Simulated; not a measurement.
Debugging cell relaxations under several functionals of Sr2CaN2, space group P-3m1 (Python API).

`run_lattice.py`
```python
"""How the lattice of Sr2CaN2 depends on the functional."""

import dft
import numpy as np

def edges_and_angles(cell):
    cell = np.asarray(cell)
    a, b, c = np.linalg.norm(cell, axis=1)
    cosines = cell[1] @ cell[2] / (b * c), cell[0] @ cell[2] / (a * c), cell[0] @ cell[1] / (a * b)
    return (a, b, c, *np.degrees(np.arccos(cosines)))

cell = (
    dft.Lattice.from_parameters(3.802179, 3.802179, 9.525585, alpha=90, beta=90, gamma=120)
    .space_group(164)
    .atom("Sr", [2 / 3, 1 / 3, 0.217484])
    .atom("Ca", [0.0, 0.0, 0.5])
    .atom("N", [2 / 3, 1 / 3, 0.662739])
)

calc = (
    cell.calculation()
    .basis(470)
    .kpoints(6, 6, 2)
    .occupations("Fixed")
    .relax(cell=True, force_tolerance=0.03, max_steps=60)
)

levels = [("lda", "none"), ("pbe", "d4"), ("r2scan", "d4")]
print("level            a       b       c    alpha   beta  gamma  V/atom  steps")
for name, dispersion in levels:
    seen = []
    run = calc.functional(name, dispersion=dispersion).session().plan()
    done = run.execute(on_event=lambda e: seen.append(e) if e["event"] == "relax_step" else None)
    cell = done.lattice.cell_ang
    label = name if dispersion == "none" else f"{name}+{dispersion}"
    print("{:13s} {:7.4f} {:7.4f} {:7.4f} {:6.2f} {:6.2f} {:6.2f}".format(label, *edges_and_angles(cell)), f"{abs(np.linalg.det(cell)) / len(done.lattice.sites):7.3f} {len(seen):5d}")
```

Output of `python run_lattice.py`:
```text
level            a       b       c    alpha   beta  gamma  V/atom  steps
RunWarning: iter 1: σ=0 fill of 20 bands saw a band overlap (occupied 6.0641 eV > unoccupied 5.9575 eV) — on an unconverged iterate often a transient of an unconverged empty band; one that stands at the close is told there (band_overlap_at_count); if the run [...]
RunWarning: a fill by count may have filled part of one level: at k-index 0 the highest filled band, 6.921040 eV, and the lowest empty band, 6.921040 eV, stand 3.553e-15 eV apart, within the solve's uncertainty, 7.071e-6 eV. If they are one level, whatever [...]
RunWarning: the bands overlap at the fill by count (20 filled at each k-point of a channel): the highest filled level, 7.081555 eV at k-index 7, stands 0.1605 eV over the lowest empty one, 6.921040 eV at k-index 0, so that a fill of the lowest levels lies [...]
lda            3.6718  3.6718  9.1803  90.00  90.00 120.00  21.437     7
pbe+d4         3.7619  3.7619  9.3101  90.00  90.00 120.00  22.821     5
DeckWarning: basis.ecutwfc = 470 eV is below the records' recommended 500 eV, and the density's cutoff is lower with it unless basis.ecutrho_ratio is high enough to keep the records' density cutoff: compare with a run at a higher cutoff
r2scan+d4      3.7780  3.7780  9.3882  90.00  90.00 120.00  23.209     6
```
(Warnings from the package without file and line, shortened, repeats left out.)

No error stopped it. What is wrong with the input all the same?

The fault: fixed occupations, though the bands overlap at this level of theory. The change:

```diff
--- before
+++ after
@@ -23,3 +23,3 @@
     .kpoints(6, 6, 2)
-    .occupations("Fixed")
+    .occupations("fermi_dirac", width=0.1)
     .relax(cell=True, force_tolerance=0.03, max_steps=60)
```

After the fix:

```console
$ python run_lattice.py
level            a       b       c    alpha   beta  gamma  V/atom  steps
lda            3.6627  3.6627  9.4712  90.00  90.00 120.00  22.007     7
pbe+d4         3.7496  3.7496  9.5969  90.00  90.00 120.00  23.370     6
DeckWarning: basis.ecutwfc = 470 eV is below the records' recommended 500 eV, and the density's cutoff is lower with it unless basis.ecutrho_ratio is high enough to keep the records' density cutoff: compare with a run at a higher cutoff
r2scan+d4      3.7615  3.7615  9.7688  90.00  90.00 120.00  23.940     6
```
(Warnings from the package without file and line.)

The cutoff lies under the one recommended for these potentials in some of the runs. Dispersion corrections can be off by several per cent in the lattices of metals, and by several GPa in the pressure at a fixed cell. The mesh is modest for a metal, so energies can be off by several to tens of meV an atom and pressures by half a GPa or more; differences at equal mesh fare better. The structure comes from a database of computed cells and needn't be a stable or known phase. Hardware and time: 91 s on 1 thread of Arm Neoverse V1, on a shared host, peak memory 0.69 GiB.
